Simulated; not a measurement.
**GeCl4: one molecule under many settings**

How do the results and run time of GeCl4 respond when the settings are drawn wide?

The runs use an electronic-structure code, Gaussian basis; the settings change from run to run.

**1. The geometry**

An earlier PBE-D4/def2-SVP relaxation fixed the geometry.

5 atoms, charge 0, spin multiplicity 1.

Atoms are counted from 1 here; the program's logs count them from 0.

Bond lengths: Ge1–Cl2 2.147 Å, Ge1–Cl3 2.147 Å, Ge1–Cl4 2.147 Å, Ge1–Cl5 2.147 Å. Angles: Cl2–Ge1–Cl3 109.5°, Cl2–Ge1–Cl4 109.5°, Cl2–Ge1–Cl5 109.5°, Cl3–Ge1–Cl4 109.5°, Cl3–Ge1–Cl5 109.5°, Cl4–Ge1–Cl5 109.5°.

**2. HSE06/6-31G***

Options: coordinates scaled by 0.92, D3(BJ) dispersion.

in.yaml

```yaml
crystal:
  periodic: [false, false, false]
  atoms:
    - {symbol: Ge, position_ang: [0.000044, -0.000009, 0.000084]}
    - {symbol: Cl, position_ang: [0.009766, -0.016375, 1.975256]}
    - {symbol: Cl, position_ang: [1.858966, 0.009761, -0.667707]}
    - {symbol: Cl, position_ang: [-0.938028, 1.615972, -0.640400]}
    - {symbol: Cl, position_ang: [-0.930757, -1.609349, -0.667232]}
basis:
  gaussian: {orbitals: "6-31G*"}
hamiltonian: {xc: {name: HSE06}, dispersion: d3bj}
scf: {omitted_lower_state_checks: [starts]}
```

On the command line:

```bash
$ dft run in.yaml --threads 2 --pin off --events-out ev --progress --plain --max-ram 4352MiB
```

The log of the run:

```text
Functional definition: HSE06
  name "HSE06"
  cite "Heyd, Scuseria & Ernzerhof, J. Chem. Phys. 118, 8207 (2003) doi:10.1063/1.1564060"
  cite "Krukau, Vydrov, Izmaylov & Scuseria, J. Chem. Phys. 125, 224106 (2006) doi:10.1063/1.2404663"
  cite "Heyd & Scuseria, J. Chem. Phys. 120, 7274 (2004) doi:10.1063/1.1668634"
  cite "Ernzerhof & Perdew, J. Chem. Phys. 109, 3313 (1998) doi:10.1063/1.476928"
  cite "Perdew, Burke & Ernzerhof, Phys. Rev. Lett. 77, 3865 (1996) doi:10.1103/PhysRevLett.77.3865"
  parent pbe
  parameter a = 0.25
  parameter omega = 0.11/bohr
  # The whole range is PBE's own exchange, as in plane waves. The composition of these papers is wPBEh.
  exchange = pbe_x - a*pbe_x_sr(omega) + a*exact_x_sr(omega)
  correlation = pbe_c
these checks for a lower state are left out or cut short: starts
966 factors; integrals over basis functions are off by at most 5.6e-4 eV
74 factors; integrals over basis functions are off by at most 2.5e-7 eV
mean field evaluation 1: about -106577.7530 eV, gradient 2.1e1 eV
mean field evaluation 2: about -106577.7343 eV, gradient 2.4e1 eV
mean field evaluation 4: about -106578.5668 eV, gradient 3.6e-1 eV
mean field evaluation 8: about -106578.5861 eV, gradient 3.2e-2 eV
mean field -106578.58607885 eV, -3916.6907968375 hartree, gradient 8.3e-6 eV, S^2 0.000000; 0 other end points of the search recorded, 0 dependent functions left out
reference -106578.58611133 eV, -3916.6907980310 hartree; 50, 50 occupied and 61, 61 virtual orbitals, 966 factors
Total energy: -106578.78614716 eV, -3916.6981492123 hartree
Checks for a lower state left out: starts
```

Wall time 3.3 s (2 threads of Arm Neoverse V1, shared host).

**3. B97/aug-cc-pVDZ**

in.yaml

```yaml
crystal:
  periodic: [false, false, false]
  atoms:
    - {symbol: Ge, position_ang: [0.000048, -0.000009, 0.000091]}
    - {symbol: Cl, position_ang: [0.010615, -0.017799, 2.147017]}
    - {symbol: Cl, position_ang: [2.020615, 0.010609, -0.725769]}
    - {symbol: Cl, position_ang: [-1.019596, 1.756491, -0.696087]}
    - {symbol: Cl, position_ang: [-1.011692, -1.749292, -0.725252]}
basis:
  gaussian: {orbitals: aug-cc-pVDZ}
hamiltonian: {xc: {name: B97}}
output: {forces: true}
```

Same command.

The log of the run, cut to the lines that bear on the results:

```text
Functional definition: B97
  name "B97"
  cite "Becke, J. Chem. Phys. 107, 8554 (1997) doi:10.1063/1.475007"
[...]
      + integral(e_c_pw_opposite_spin*poly(b97_u_opposite, cos0, cos1, cos2))
1474 factors; integrals over basis functions are off by at most 3.0e-4 eV
[...]
mean field -106604.11466209 eV, -3917.6289549678 hartree, gradient 6.7e-5 eV, S^2 0.000000; 0 other end points of the search recorded, 0 dependent functions left out
[...]
reference -106604.11470533 eV, -3917.6289565567 hartree; 50, 50 occupied and 94, 94 virtual orbitals, 1474 factors
Total energy: -106604.11470533 eV, -3917.6289565567 hartree
Atom 0 at     0.000048    -0.000009     0.000091 Å, force    -0.000315    -0.000206    -0.000432 eV/Å
Atom 1 at     0.010615    -0.017799     2.147017 Å, force     0.000461    -0.000501     0.052833 eV/Å
Atom 2 at     2.020615     0.010609    -0.725769 Å, force     0.050192     0.000217    -0.017604 eV/Å
Atom 3 at    -1.019596     1.756491    -0.696087 Å, force    -0.025383     0.043944    -0.017128 eV/Å
Atom 4 at    -1.011692    -1.749292    -0.725252 Å, force    -0.024954    -0.043455    -0.017668 eV/Å
Dipole moment:     0.000063     0.000002     0.000109 e Å
```

Run time: 14 s. Hardware: 2 threads of Arm Neoverse V1, shared host.

Largest force 0.054 eV/Å, dipole 0.00 D.

**4. B3LYP5/def2-SVP**

This run has density fitting with cc-pVTZ-jkfit, finite nuclei, the search for lower states set to light.

Changes to in.yaml since step 3:

```diff
@@ -9,4 +9,5 @@
 basis:
-  gaussian: {orbitals: aug-cc-pVDZ}
-hamiltonian: {xc: {name: B97}}
+  gaussian: {orbitals: def2-SVP, fitting: {mean_field: cc-pVTZ-jkfit}, nuclear_model: gaussian}
+hamiltonian: {xc: {name: B3LYP5}}
+scf: {lower_state_search: light}
 output: {forces: true}
```

Launched as before.

The log of the run, cut to the lines that bear on the results:

```text
Functional definition: B3LYP5
  name "B3LYP5"
  cite "Stephens, Devlin, Chabalowski & Frisch, J. Phys. Chem. 98, 11623 (1994) doi:10.1021/j100096a001"
  cite "Becke, Phys. Rev. A 38, 3098 (1988) doi:10.1103/PhysRevA.38.3098"
  cite "Lee, Yang & Parr, Phys. Rev. B 37, 785 (1988) doi:10.1103/PhysRevB.37.785"
  cite "Vosko, Wilk & Nusair, Can. J. Phys. 58, 1200 (1980) doi:10.1139/p80-159"
[...]
691 factors; integrals over basis functions are off by at most 9.4e-2 eV
[...]
mean field -106582.29731522 eV, -3916.8271822583 hartree, gradient 5.8e-5 eV, S^2 0.000000; 0 other end points of the search recorded, 0 dependent functions left out
[...]
reference -106582.29754252 eV, -3916.8271906117 hartree; 50, 50 occupied and 54, 54 virtual orbitals, 691 factors
Total energy: -106582.29754252 eV, -3916.8271906117 hartree
Atom 0 at     0.000048    -0.000009     0.000091 Å, force    -0.000362    -0.000199    -0.000515 eV/Å
Atom 1 at     0.010615    -0.017799     2.147017 Å, force     0.000197    -0.000043    -0.002501 eV/Å
Atom 2 at     2.020615     0.010609    -0.725769 Å, force    -0.001902    -0.000057     0.001127 eV/Å
Atom 3 at    -1.019596     1.756491    -0.696087 Å, force     0.000922    -0.001361     0.000839 eV/Å
Atom 4 at    -1.011692    -1.749292    -0.725252 Å, force     0.001144     0.001660     0.001051 eV/Å
Dipole moment:     0.000067     0.000000     0.000116 e Å
```

Run time: 2.1 s. Hardware: 2 threads of Arm Neoverse V1, shared host.

Largest force 0.003 eV/Å, dipole 0.00 D.

**5. wPBEh/6-31G**

Set apart from the defaults: relativity set to none, the search for lower states set to off.

Changes to in.yaml since step 4:

```diff
@@ -9,5 +9,5 @@
 basis:
-  gaussian: {orbitals: def2-SVP, fitting: {mean_field: cc-pVTZ-jkfit}, nuclear_model: gaussian}
-hamiltonian: {xc: {name: B3LYP5}}
-scf: {lower_state_search: light}
+  gaussian: {orbitals: 6-31G}
+hamiltonian: {xc: {name: wPBEh}, pseudopotentials: {relativity: none}}
+scf: {lower_state_search: off}
 output: {forces: true}
```

Same command.

The log of the run, cut to the lines that bear on the results:

```text
Functional definition: wPBEh
  name "wPBEh"
  cite "Heyd, Scuseria & Ernzerhof, J. Chem. Phys. 118, 8207 (2003) doi:10.1063/1.1564060"
  cite "Krukau, Vydrov, Izmaylov & Scuseria, J. Chem. Phys. 125, 224106 (2006) doi:10.1063/1.2404663"
  cite "Heyd & Scuseria, J. Chem. Phys. 120, 7274 (2004) doi:10.1063/1.1668634"
  cite "Ernzerhof & Perdew, J. Chem. Phys. 109, 3313 (1998) doi:10.1063/1.476928"
  cite "Perdew, Burke & Ernzerhof, Phys. Rev. Lett. 77, 3865 (1996) doi:10.1103/PhysRevLett.77.3865"
  parent pbe
[...]
822 factors; integrals over basis functions are off by at most 1.0e-4 eV
75 factors; integrals over basis functions are off by at most 2.8e-7 eV
[...]
mean field -106577.88751165 eV, -3916.6651249664 hartree, gradient 2.9e-6 eV, S^2 0.000000; 0 other end points of the search recorded, 0 dependent functions left out
[...]
reference -106577.88754852 eV, -3916.6651263214 hartree; 50, 50 occupied and 31, 31 virtual orbitals, 822 factors
Total energy: -106577.88754852 eV, -3916.6651263214 hartree
Atom 0 at     0.000048    -0.000009     0.000091 Å, force    -0.000233    -0.000269    -0.000253 eV/Å
Atom 1 at     0.010615    -0.017799     2.147017 Å, force     0.005267    -0.008578     1.027289 eV/Å
Atom 2 at     2.020615     0.010609    -0.725769 Å, force     0.967325     0.005034    -0.347050 eV/Å
Atom 3 at    -1.019596     1.756491    -0.696087 Å, force    -0.488203     0.841239    -0.333115 eV/Å
Atom 4 at    -1.011692    -1.749292    -0.725252 Å, force    -0.484156    -0.837427    -0.346871 eV/Å
Dipole moment:     0.000086    -0.000005     0.000150 e Å
Checks for a lower state left out: stability, starts, cluster_reference, orbital_swaps, neighbouring_geometries, increment
```

Run time: 2.7 s. Hardware: 2 threads of Arm Neoverse V1, shared host.

Largest force 1.028 eV/Å, dipole 0.00 D.

**6. B2PLYP/cc-pVDZ**

Set apart from the defaults: multiplicity 3, the search for lower states set to off.

Changes to in.yaml since step 5:

```diff
@@ -9,4 +9,5 @@
 basis:
-  gaussian: {orbitals: 6-31G}
-hamiltonian: {xc: {name: wPBEh}, pseudopotentials: {relativity: none}}
+  gaussian: {orbitals: cc-pVDZ}
+magnetization: {spin_polarized: true, initial_magnetization: 2}
+hamiltonian: {xc: {name: B2PLYP}}
 scf: {lower_state_search: off}
```

The command is unchanged.

The log of the run, cut to the lines that bear on the results:

```text
Functional definition: B2PLYP
  name "B2PLYP"
  cite "Grimme, J. Chem. Phys. 124, 034108 (2006) doi:10.1063/1.2148954"
  cite "Becke, Phys. Rev. A 38, 3098 (1988) doi:10.1103/PhysRevA.38.3098"
  cite "Lee, Yang & Parr, Phys. Rev. B 37, 785 (1988) doi:10.1103/PhysRevB.37.785"
[...]
1105 factors; integrals over basis functions are off by at most 6.3e-4 eV
[...]
mean field -106574.40998816 eV, -3916.5373283353 hartree, gradient 2.4e-6 eV, S^2 2.013203; 0 other end points of the search recorded, 0 dependent functions left out
29 core orbitals not correlated: weight in the atoms' cores, before any rotation towards them, 1.000 or more for the frozen orbitals, at most 0.000 for the correlated occupied ones
reference -106574.41014060 eV, -3916.5373339375 hartree; 22, 20 occupied and 48, 50 virtual orbitals, 1105 factors
second order -21.75356974 eV of doubles, -0.00000000 eV of singles
[...]
Total energy: -106580.28360443 eV, -3916.7531797520 hartree
Atom 0 at     0.000048    -0.000009     0.000091 Å, force     2.859253    -4.927862     3.207218 eV/Å
Atom 1 at     0.010615    -0.017799     2.147017 Å, force    -0.195717     0.338262     0.264668 eV/Å
Atom 2 at     2.020615     0.010609    -0.725769 Å, force     1.901190    -0.087849    -0.702054 eV/Å
Atom 3 at    -1.019596     1.756491    -0.696087 Å, force    -3.698263     6.370354    -2.068021 eV/Å
Atom 4 at    -1.011692    -1.749292    -0.725252 Å, force    -0.866463    -1.692906    -0.701811 eV/Å
Dipole moment:    -0.471131     0.811982    -0.646441 e Å
Checks for a lower state left out: starts, cluster_reference, orbital_swaps, neighbouring_geometries, increment
```

It took 36 s on 2 threads of Arm Neoverse V1, shared host.

Largest force 7.651 eV/Å, dipole 5.47 D, ⟨S²⟩ 2.013.

**7. r2SCAN0/STO-3G**

Set apart from the defaults: charge +1, multiplicity 2.

Changes to in.yaml since step 6:

```diff
@@ -9,6 +9,6 @@
 basis:
-  gaussian: {orbitals: cc-pVDZ}
-magnetization: {spin_polarized: true, initial_magnetization: 2}
-hamiltonian: {xc: {name: B2PLYP}}
-scf: {lower_state_search: off}
-output: {forces: true}
+  gaussian: {orbitals: STO-3G}
+total_charge: 1
+magnetization: {spin_polarized: true, initial_magnetization: 1}
+hamiltonian: {xc: {name: r2SCAN0}}
+scf: {omitted_lower_state_checks: [starts]}
```

Same command.

The log of the run, cut to the lines that bear on the results:

```text
Functional definition: r2SCAN0
  name "r2SCAN0"
  cite "Bursch, Neugebauer, Ehlert & Grimme, J. Chem. Phys. 156, 134105 (2022) doi:10.1063/5.0086040"
  cite "Furness, Kaplan, Ning, Perdew & Sun, J. Phys. Chem. Lett. 11, 8208 (2020) doi:10.1021/acs.jpclett.0c02405"
  cite "Furness, Kaplan, Ning, Perdew & Sun, J. Phys. Chem. Lett. 11, 9248 (2020) doi:10.1021/acs.jpclett.0c03077"
  parent r2scan
[...]
573 factors; integrals over basis functions are off by at most 9.7e-6 eV
[...]
mean field -105410.14348133 eV, -3873.7513233773 hartree, gradient 9.1e-6 eV, S^2 0.751622; 0 other end points of the search recorded, 0 dependent functions left out
reference -105410.14348475 eV, -3873.7513235030 hartree; 50, 49 occupied and 4, 5 virtual orbitals, 573 factors
Total energy: -105410.14348475 eV, -3873.7513235030 hartree
Checks for a lower state left out: starts
```

It took 19 s on 2 threads of Arm Neoverse V1, shared host.

⟨S²⟩ 0.752.

(Continued in part 2 of 2.)
